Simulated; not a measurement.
# Co: what changed settings do

Aim: change settings of a sound input for Co at random, sound and unsound, see how each run ends, and step back from each failure until it runs.

Computed with an electronic-structure code (DFT PBE, scalar-relativistic, plane waves, PAW for the reference; the trials change it, as their inputs show, unless a step's input says otherwise).

3 further runs of the same task are left out: 3 for a known fault of the program.

## 1. The starting structure

It takes space group P6_3/mmc (No. 194, hexagonal). Conventional cell: a = 2.472 Å, b = 2.472 Å, c = 4.021 Å, α = 90.00°, β = 90.00°, γ = 120.00°. Co (site symmetry -6m2) is surrounded by 12 Co at 2.47 Å.

As a file:

```
Co
1.0
     2.47200    0.00000    0.00000
    -1.23600    2.14081    0.00000
     0.00000    0.00000    4.02114
Co
2
Direct
  0.33333 0.66667 0.25000
  0.66667 0.33333 0.75000
```

Source of the structure: the Materials Project (structure only). It is taken as it stands there.

## 2. Reference input and run

Input file input.yaml:

```yaml
crystal:
  lattice:
    - [2.4719999032, 0.0, 0.0]
    - [-1.2359999516, 2.1408147143, 0.0]
    - [0.0, 0.0, 4.02114408]
  atoms:
    - { symbol: Co, position: [0.33333333, 0.66666667, 0.25], spin: 3.0 }
    - { symbol: Co, position: [0.66666667, 0.33333333, 0.75], spin: 3.0 }
basis:
  ecutwfc: 420
kpoints:
  mp_grid: { grid: [6, 6, 4] }
hamiltonian:
  xc: pbe
scf:
  occupations: { method: gaussian, width: 0.1 }
  lower_state_search: "off"
output:
  forces: true
  stress: true
  eigenvalues: true
  populations: true
magnetization:
  spin_polarized: true
```

Launch:

```
$ dft run input.yaml --threads 1 --pin off --max-ram 1331MiB --backend cpu --events-out ev --progress --plain --runs-dir out
```

Standard output:

```text
Warning: RAYON_NUM_THREADS=1 ignored (pool sized by the plan → 1); use --threads N
Engine: dft, x86_64-unknown-linux-gnu
Pseudopotentials: kind: paw
Pseudopotential: Co, paw, valence charge 17, recommended cutoff 420 eV (normal), Co.paw
Functional definition: PBE
  parameter kappa = 0.804
  parameter beta = 0.06672455060314922
  exchange = pbe_x(kappa = kappa, mu = beta*pi^2/3)
  correlation = pbe_c(beta = beta)
Crystal: 2 atoms, lattice volume = 21.280 Å³
Basis set: ecut = 420 eV, 391 PW (Γ), exchange–correlation on 36×36×54 points (8 copies of the dense FFT grid, shifted against one another)
Bands: 24, of which v1, the nominal top of the filled ones, is band 17 counted from 1 (16 counted from 0)
Symmetry: 24 space group operations
Space group: P63/mmc (ITA 194), of the structure as read, at distance tolerance 2.8e-5 Å
Magnetic group: BNS 194.263 (UNI 1493), of the structure as read, at distance tolerance 2.8e-5 Å
k-points: 21 of 144
Non-local potential: Co, projectors of the file, l = 0: 3, l = 1: 2, l = 2: 3, l = 3: 1
PAW form: soft (Blöchl's): semilocal exchange-correlation on the pseudo side does not see the compensation charge
PAW one-centre angular grid: Co, 590 points (default); XC on 64 Gauss nodes
Initial density: superposition of atomic densities (chi_scale 0.1, normalization cell)
Starting moments: Σ|m| = 6 μB on 2 of 2 sites
Initial wavefunctions: pseudopotential atomic-orbital guess
Functional: x = pbe(κ = 0.804, μ = 0.2195149727645171), c = pbe(β = 0.06672455060314922)
iter 1 solved again at ethr=1.02e-3 eV; its pass at ethr=3.10e-3 eV (dr2=3.48e-1 eV) is discarded
SCF iter   1: F=—  HF=-10251.801167 eV  |F-HF|=—  |Δ(HF+E_count)|=         —  Δρ=1.43e-1 (↑1.43e-1 ↓9.56e-2)  dr2=3.48e-1  dr2_m=2.73e0  M=3.615 μB ∫|m|=3.825 μB  β_m=0.30  ethr=1.02e-3  ⟨swp⟩=1.0  Hψ=5039  notcnv=0
Mixer restart at iter 1: flushing history
preconditioner: auto → none  [metal: Δε(μ)=0.024 eV  Ē_g=11.206 eV  σ=0.100 eV  W_gap=0.14  n_scr=8 (ndim 8)  ℏωp=34.2 eV  f_vac=0.000  D(μ)=2.23/eV (n_scr^D=34)  sad-step TF]
spin-set hold released at iteration 1 (the charge has settled, or the pull on large starting moments outlasts its swing): the magnetisation degrees of freedom join the quasi-Newton model from the next iteration; the mixer history was flushed
SCF iter   2: F=—  HF=-10252.009794 eV  |F-HF|=—  |Δ(HF+E_count)|=   2.09e-1  Δρ=9.73e-2 (↑9.73e-2 ↓8.31e-2)  dr2=4.46e-2  dr2_m=1.58e0  M=3.482 μB ∫|m|=3.740 μB  β_m=0.65  ethr=1.02e-3  ⟨swp⟩=2.0  Hψ=1285  notcnv=0
SCF iter   3: F=—  HF=-10252.723604 eV  |F-HF|=—  |Δ(HF+E_count)|=   7.14e-1  Δρ=6.70e-2 (↑6.70e-2 ↓5.80e-2)  dr2=1.79e0  dr2_m=4.66e-3  M=3.292 μB ∫|m|=3.624 μB  β_m=0.46  ethr=1.31e-4  ⟨swp⟩=2.7  Hψ=2267  notcnv=0  defer=22
SCF iter   4: F=—  HF=-10252.319575 eV  |F-HF|=—  |Δ(HF+E_count)|=   4.04e-1  Δρ=7.32e-3 (↑4.82e-3 ↓7.32e-3)  dr2=9.07e-3  dr2_m=1.81e-3  M=3.196 μB ∫|m|=3.516 μB  β_m=0.73  ethr=1.31e-4  ⟨swp⟩=2.5  Hψ=2283  notcnv=0  defer=80
SCF iter   5: F=—  HF=-10252.326969 eV  |F-HF|=—  |Δ(HF+E_count)|=   7.39e-3  Δρ=6.79e-3 (↑3.47e-3 ↓6.79e-3)  dr2=1.10e-2  dr2_m=7.12e-4  M=3.194 μB ∫|m|=3.502 μB  β_m=0.87  ethr=2.67e-5  ⟨swp⟩=2.3  Hψ=1733  notcnv=0  defer=75
SCF iter   6: F=—  HF=-10252.326433 eV  |F-HF|=—  |Δ(HF+E_count)|=   5.36e-4  Δρ=8.53e-4 (↑3.16e-4 ↓8.53e-4)  dr2=4.17e-5  dr2_m=5.24e-5  M=3.191 μB ∫|m|=3.487 μB  β_m=0.80  ethr=2.67e-5  ⟨swp⟩=2.2  Hψ=1419  notcnv=0  defer=75
SCF iter   7: F=—  HF=-10252.326433 eV  |F-HF|=—  |Δ(HF+E_count)|=   4.21e-8  Δρ=3.66e-4 (↑3.66e-4 ↓1.34e-4)  dr2=8.80e-6  dr2_m=9.52e-6  M=3.191 μB ∫|m|=3.486 μB  β_m=0.90  ethr=1.23e-7  ⟨swp⟩=2.0  Hψ=1634  notcnv=0  defer=75
SCF iter   8: F=—  HF=-10252.326440 eV  |F-HF|=—  |Δ(HF+E_count)|=   7.18e-6  Δρ=1.21e-4 (↑1.21e-4 ↓4.08e-5)  dr2=2.25e-6  dr2_m=6.29e-7  M=3.190 μB ∫|m|=3.483 μB  β_m=0.91  ethr=2.59e-8  ⟨swp⟩=2.1  Hψ=1290  notcnv=0  defer=75
iter 9 met the thresholds in force, and the SCF goes on: an eigenvalue changes by 0.61 meV, over its tolerance of 0.50 meV (output.eigenvalues, Limitations)
SCF iter   9: F=-10252.326440 eV  HF=-10252.326440 eV  |F-HF|=1.82e-8  |Δ(HF+E_count)|=   1.22e-7  Δρ=1.30e-5 (↑4.73e-6 ↓1.30e-5)  dr2=3.58e-8  dr2_m=7.92e-9  M=3.189 μB ∫|m|=3.483 μB  β_m=0.96  ethr=2.94e-10  ⟨swp⟩=6.5  Hψ=4408  notcnv=0
SCF iter  10: F=-10252.326440 eV  HF=-10252.326440 eV  |F-HF|=2.92e-9  |Δ(HF+E_count)|=  4.55e-10  Δρ=3.57e-6 (↑3.57e-6 ↓2.87e-6)  dr2=4.17e-9  dr2_m=6.98e-11  M=3.189 μB ∫|m|=3.483 μB  ethr=1.05e-10  ⟨swp⟩=2.0  Hψ=2579  notcnv=0
SCF 1 converged in 10 iterations: F = -10252.326440 eV  dr2 = 4.17e-9
SCF converged after 10 iterations
an eigenvalue changed by more than its tolerance at an iteration that met the thresholds in force, so the SCF went on 1 time: the last check found none over its tolerance
Magnetization: 3.1894 μB (18.5947 up, 15.4053 down)
Absolute magnetization: 3.4836 μB (∫|ρ↑−ρ↓|, with the PAW one-centre terms)
Spin contamination: 0.0465 ħ² per cell (⟨S²⟩ above its minimum at these occupations)
Per-site moments (μB) at R_I (Å): [(1.6624659036655614, 1.017072079847606), (1.6624659036655611, 1.017072079847606)]
Free energy (F): -10252.326440 eV
Harris-Foulkes:  -10252.326440 eV  (|F-HF|=2.92e-9)
Internal energy: -10252.316288 eV  (E = F + TS)
E sigma→0 (E₀):  -10252.321364 eV
Entropy (-TS):   -0.010153 eV (-5.076 meV/atom)
Fermi energy:    19.122904 eV
--- Per-component energies (eV) ---
  E_band       = -473.104187
  E_kinetic    = 908.748661
  E_local      = -5610.042450  (includes V_loc(G=0)·N_el)
  E_nonlocal   = 908.378105
  E_hartree    = 2354.271691
  E_xc         = -318.471339
  E_vxc        = -411.003907  (∫ρ·V_xc dr)
  E_paw        = -3030.648064  (= ΣΔE_a)
  E_vpaw       = -977.734432  (= ΣTr[D̂ρ^β])
  E_aug_tail   = 0.000156  (compensation charges beyond the density's cutoff)
  E_ewald      = -5464.553046
  E_smearing   = -0.010153  (= −TS)
  E_closure    = -0.000000  (closes the sum)
  Σ components = -10252.326440   (vs F -10252.326440, Δ=0.00e0)
--- Forces (eV/Å), atoms counted from 1 ---
  atom   1  Co     0.00000000     0.00000000     0.00000000
  atom   2  Co     0.00000000    -0.00000000     0.00000000
  max |Σ_I F_I| component: 1.85e-17 eV/Å
--- Stress (GPa, compression-positive) ---
        4.308543      -0.000000       0.000000
       -0.000000       4.308543       0.000000
        0.000000       0.000000       3.992834
  P = ⅓ Tr σ = 4.2033 GPa (42.033 kbar)
--- Band table (eV; the first three rows and the last of 42) ---
  k-point 0 ↑: bands = ["-76.9085", "-76.8475", "-40.3315", "-40.0061", "-40.0061", "-39.9825", "-39.9564", "-39.9564", "9.9898", "13.8633", "16.4730", "16.5419", "16.5419", "16.8627", "16.8627", "17.2308", "17.2308", "18.3566", "18.3566", "18.8676", "25.5363", "41.1333", "43.7803", "43.7803"]
  k-point 1 ↑: bands = ["-76.8996", "-76.8565", "-40.2811", "-40.0344", "-39.9988", "-39.9988", "-39.9637", "-39.9637", "10.6147", "13.6405", "16.3212", "16.4388", "16.4388", "16.7098", "16.7098", "17.1800", "17.5530", "17.5530", "18.3070", "18.3070", "28.5443", "39.9708", "41.5018", "43.1863"]
  k-point 2 ↑: bands = ["-76.8781", "-76.8781", "-40.1585", "-40.1585", "-39.9813", "-39.9813", "-39.9813", "-39.9813", "12.2523", "12.2523", "16.1505", "16.1505", "16.4756", "16.4756", "16.4756", "16.4756", "18.0368", "18.0368", "18.0368", "18.0368", "34.0875", "34.0875", "41.8442", "41.8442"]
  k-point 20 ↓: bands = ["-74.7997", "-74.7997", "-38.2705", "-38.2705", "-38.1882", "-38.1882", "-38.0459", "-38.0459", "16.4564", "16.4564", "16.5306", "16.5306", "17.3349", "17.3349", "18.9534", "18.9534", "20.2661", "20.2661", "25.5795", "25.5795", "27.2807", "27.2807", "29.5226", "29.5226"]
--- Löwdin populations: 2 sites ---
  site symbol       q [e]    m [muB]
     0     Co     16.7879     1.6496
     1     Co     16.7879     1.6496
  spilling = 0.012476 (of n_electrons = 34.000000)
```

Wall time 5.7 s (1 thread of an x86-64 CPU, shared host); peak memory 0.29 GiB.

Per atom:

```csv
atom,moment in the atom's sphere (μB),Löwdin electrons
Co1,1.66,16.79
Co2,1.66,16.79
```

The Löwdin counts miss 0.42 of the 34 electrons, which the atomic orbitals do not span, so they are no charges.

Read-out: -5126.1607 eV/atom at zero smearing, pressure 4.20 GPa and no gap on the mesh. Site moments in spheres: Co +1.66 (×2) μB; cell moment 3.19 μB.

Settings here are deliberately varied, not converged. Energies are extrapolated to zero smearing. 

## 3. Trial 1

Input file input.yaml:

```yaml
crystal:
  lattice:
    - [2.4719999032, 0.0, 0.0]
    - [-1.2359999516, 2.1408147143, 0.0]
    - [0.0, 0.0, 4.02114408]
  atoms:
    - { symbol: Co, position: [0.3333333333, 0.6666666667, 0.25], spin: 1.83 }
    - { symbol: Co, position: [0.6666666667, 0.3333333333, 0.75], spin: 1.83 }
basis:
  ecutwfc: 330
kpoints:
  mp_grid: { grid: [6, 6, 4] }
hamiltonian:
  xc: revpbe
scf:
  occupations: { method: tetrahedron_uncorrected }
  lower_state_search: "off"
output:
  forces: true
  stress: true
  eigenvalues: false
  populations: true
magnetization:
  spin_polarized: true
```

Launch:

```
$ dft run input.yaml --threads 1 --pin off --max-ram 1331MiB --backend cpu --events-out ev --progress --plain --runs-dir out
```

Standard output:

```text
Warning: basis.ecutwfc = 330 eV is below the records' recommended 420 eV, and the density's cutoff is lower with it unless basis.ecutrho_ratio is high enough to keep the records' density cutoff: compare with a run at a higher cutoff
settings of this run that can trade accuracy for cost: output.eigenvalues: false. Do not mix this run's numbers with those of runs without the same settings; the input reference describes each key
Warning: RAYON_NUM_THREADS=1 ignored (pool sized by the plan → 1); use --threads N
band count auto-derived: 24 (N_el = 34.0; filled up to band 17; 23 by the electrons, moments and atoms)
Engine: dft, x86_64-unknown-linux-gnu
Pseudopotentials: kind: paw
Pseudopotential: Co, paw, valence charge 17, recommended cutoff 420 eV (normal), Co.paw
Functional definition: revPBE
  parameter kappa = 1.245
  parameter beta = 0.06672455060314922
  exchange = pbe_x(kappa = kappa, mu = beta*pi^2/3)
  correlation = pbe_c(beta = beta)
Crystal: 2 atoms, lattice volume = 21.280 Å³
Basis set: ecut = 330 eV, 287 PW (Γ), exchange–correlation on 30×30×48 points (8 copies of the dense FFT grid, shifted against one another)
Bands: 24, of which v1, the nominal top of the filled ones, is band 17 counted from 1 (16 counted from 0)
Symmetry: 24 space group operations
Space group: P63/mmc (ITA 194), of the structure as read, at distance tolerance 2.8e-5 Å
Magnetic group: BNS 194.263 (UNI 1493), of the structure as read, at distance tolerance 2.8e-5 Å
k-points: 21 of 144
Non-local potential: Co, projectors of the file, l = 0: 3, l = 1: 2, l = 2: 3, l = 3: 1
PAW form: soft (Blöchl's): semilocal exchange-correlation on the pseudo side does not see the compensation charge
PAW frozen core: Co, regenerated for the run's functional, and the local potential with it (the file was generated under x = pbe(κ = 0.804, μ = 0.2195149727645171), c = pbe(β = 0.06672455060314922))
PAW one-centre angular grid: Co, 590 points (default); XC on 64 Gauss nodes
Initial density: superposition of atomic densities (chi_scale 0.1, normalization cell)
Starting moments: Σ|m| = 3.66 μB on 2 of 2 sites
Initial wavefunctions: pseudopotential atomic-orbital guess
Functional: x = revpbe(κ = 1.245, μ = 0.2195149727645171), c = pbe(β = 0.06672455060314922)
iter 1 solved again at ethr=7.71e-4 eV; its pass at ethr=3.10e-3 eV (dr2=2.62e-1 eV) is discarded
SCF iter   1: F=—  HF=-10258.685651 eV  |F-HF|=—  |Δ(HF+E_count)|=         —  Δρ=3.84e-2 (↑2.62e-2 ↓3.84e-2)  dr2=2.63e-1  dr2_m=9.18e-2  M=3.044 μB ∫|m|=3.131 μB  β_m=0.30  ethr=7.71e-4  ⟨swp⟩=1.0  Hψ=5150  notcnv=0
preconditioner: auto → none  [metal: no gap  n_scr=8 (ndim 8)  ℏωp=34.2 eV  f_vac=0.000  sad-step TF]
SCF iter   2: F=—  HF=-10258.717116 eV  |F-HF|=—  |Δ(HF+E_count)|=   3.15e-2  Δρ=1.91e-2 (↑1.49e-2 ↓1.91e-2)  dr2=1.13e-2  dr2_m=5.19e-2  M=3.022 μB ∫|m|=3.161 μB  β_m=0.30  ethr=7.71e-4  ⟨swp⟩=2.3  Hψ=1632  notcnv=0
SCF iter   3: F=—  HF=-10258.773705 eV  |F-HF|=—  |Δ(HF+E_count)|=   5.66e-2  Δρ=1.32e-2 (↑1.32e-2 ↓1.25e-2)  dr2=4.80e-3  dr2_m=2.98e-2  M=3.008 μB ∫|m|=3.189 μB  β_m=1.00  ethr=3.31e-5  ⟨swp⟩=2.1  Hψ=1990  notcnv=0  defer=12
SCF iter   4: F=—  HF=-10258.832831 eV  |F-HF|=—  |Δ(HF+E_count)|=   5.91e-2  Δρ=5.48e-3 (↑5.48e-3 ↓3.83e-3)  dr2=5.25e-4  dr2_m=4.18e-3  M=2.977 μB ∫|m|=3.269 μB  β_m=1.00  ethr=1.41e-5  ⟨swp⟩=3.0  Hψ=2184  notcnv=0  defer=12
SCF iter   5: F=—  HF=-10258.837255 eV  |F-HF|=—  |Δ(HF+E_count)|=   4.42e-3  Δρ=2.53e-3 (↑2.53e-3 ↓1.02e-3)  dr2=4.04e-4  dr2_m=5.90e-4  M=2.976 μB ∫|m|=3.298 μB  β_m=1.00  ethr=1.54e-6  ⟨swp⟩=3.4  Hψ=2181  notcnv=0  defer=29
SCF iter   6: F=—  HF=-10258.842164 eV  |F-HF|=—  |Δ(HF+E_count)|=   4.91e-3  Δρ=9.88e-4 (↑4.78e-4 ↓9.88e-4)  dr2=2.74e-5  dr2_m=1.00e-4  M=2.978 μB ∫|m|=3.310 μB  β_m=1.00  ethr=1.19e-6  ⟨swp⟩=2.0  Hψ=1987  notcnv=0  defer=29
SCF iter   7: F=—  HF=-10258.845734 eV  |F-HF|=—  |Δ(HF+E_count)|=   3.57e-3  Δρ=6.32e-4 (↑2.56e-4 ↓6.32e-4)  dr2=1.76e-5  dr2_m=3.68e-5  M=2.981 μB ∫|m|=3.317 μB  β_m=0.30  ethr=8.07e-8  ⟨swp⟩=2.6  Hψ=2012  notcnv=0  defer=32
Mixer restart at iter 7: flushing history
spin-set hold released at iteration 7 (site moments contracting): the magnetisation degrees of freedom join the quasi-Newton model from the next iteration; the mixer history was flushed
SCF iter   8: F=—  HF=-10258.848054 eV  |F-HF|=—  |Δ(HF+E_count)|=   2.32e-3  Δρ=6.57e-4 (↑4.73e-4 ↓6.57e-4)  dr2=4.55e-6  dr2_m=6.17e-5  M=2.984 μB ∫|m|=3.321 μB  β_m=0.65  ethr=5.18e-8  ⟨swp⟩=2.3  Hψ=1975  notcnv=0  defer=32
SCF iter   9: F=—  HF=-10258.850450 eV  |F-HF|=—  |Δ(HF+E_count)|=   2.40e-3  Δρ=8.50e-4 (↑2.33e-4 ↓8.50e-4)  dr2=4.85e-5  dr2_m=5.55e-5  M=2.992 μB ∫|m|=3.335 μB  β_m=0.82  ethr=1.34e-8  ⟨swp⟩=3.0  Hψ=2748  notcnv=0  defer=32
SCF iter  10: F=—  HF=-10258.850498 eV  |F-HF|=—  |Δ(HF+E_count)|=   4.83e-5  Δρ=9.74e-4 (↑9.74e-4 ↓4.66e-4)  dr2=2.32e-4  dr2_m=1.29e-5  M=2.992 μB ∫|m|=3.337 μB  β_m=0.82  ethr=1.34e-8  ⟨swp⟩=3.1  Hψ=2498  notcnv=0  defer=36
SCF iter  11: F=—  HF=-10258.850451 eV  |F-HF|=—  |Δ(HF+E_count)|=   4.64e-5  Δρ=8.11e-5 (↑1.56e-5 ↓8.11e-5)  dr2=6.93e-7  dr2_m=3.54e-7  M=2.994 μB ∫|m|=3.339 μB  β_m=0.88  ethr=1.34e-8  ⟨swp⟩=3.0  Hψ=2204  notcnv=0  defer=36
SCF iter  12: F=-10258.850451 eV  HF=-10258.850451 eV  |F-HF|=1.59e-8  |Δ(HF+E_count)|=   4.10e-7  Δρ=1.06e-5 (↑6.78e-6 ↓1.06e-5)  dr2=2.03e-8  dr2_m=3.96e-9  M=2.994 μB ∫|m|=3.340 μB  ethr=2.94e-10  ⟨swp⟩=2.4  Hψ=3447  notcnv=0
SCF 1 converged in 12 iterations: F = -10258.850451 eV  dr2 = 2.03e-8
SCF converged after 12 iterations
Magnetization: 2.9936 μB (18.4968 up, 15.5032 down)
Absolute magnetization: 3.3413 μB (∫|ρ↑−ρ↓|, with the PAW one-centre terms)
Spin contamination: 0.0627 ħ² per cell (⟨S²⟩ above its minimum at these occupations)
Per-site moments (μB) at R_I (Å): [(1.575247233291694, 1.017072079847606), (1.5752472332916942, 1.017072079847606)]
Free energy (F): -10258.850451 eV
Harris-Foulkes:  -10258.850451 eV  (|F-HF|=1.59e-8)
Internal energy: -10258.832860 eV  (E = F + TS)
E sigma→0 (E₀):  -10258.850451 eV
Entropy (-TS):   -0.017591 eV (-8.796 meV/atom)
Fermi energy:    19.226818 eV
--- Per-component energies (eV) ---
  E_band       = -474.323735
  E_kinetic    = 908.448268
  E_local      = -5618.506132  (includes V_loc(G=0)·N_el)
  E_nonlocal   = 919.890871
  E_hartree    = 2362.388654
  E_xc         = -318.277804
  E_vxc        = -410.284899  (∫ρ·V_xc dr)
  E_paw        = -3048.158186  (= ΣΔE_a)
  E_vpaw       = -998.637430  (= ΣTr[D̂ρ^β])
  E_aug_tail   = 0.000424  (compensation charges beyond the density's cutoff)
  E_ewald      = -5464.553046
  E_core_change = -0.065908  (= ΣΔE_core)
  E_smearing   = -0.017591  (= −TS)
  E_closure    = -0.000000  (closes the sum)
  Σ components = -10258.850451   (vs F -10258.850451, Δ=0.00e0)
--- Forces (eV/Å), atoms counted from 1 ---
  atom   1  Co    -0.00000000     0.00000000     0.00000000
  atom   2  Co    -0.00000000    -0.00000000     0.00000000
  max |Σ_I F_I| component: 9.25e-18 eV/Å
--- Stress (GPa, compression-positive) ---
       10.458040      -0.000000       0.000000
       -0.000000      10.458040       0.000000
        0.000000       0.000000       6.408915
  P = ⅓ Tr σ = 9.1083 GPa (91.083 kbar)
--- Löwdin populations: 2 sites ---
  site symbol       q [e]    m [muB]
     0     Co     16.7867     1.5630
     1     Co     16.7867     1.5630
  spilling = 0.012545 (of n_electrons = 34.000000)
settings of this run that can trade accuracy for cost: output.eigenvalues: false. Do not mix this run's numbers with those of runs without the same settings; the input reference describes each key
```

It took 4.8 s on 1 thread of an x86-64 CPU, shared host; peak memory 0.28 GiB.

The run converges in 12 SCF iterations on 21 irreducible k-points: pressure 9.11 GPa, cell moment 2.99 μB. It warns that the cutoff lies under the recommended one.

[end of part 1 of 4]
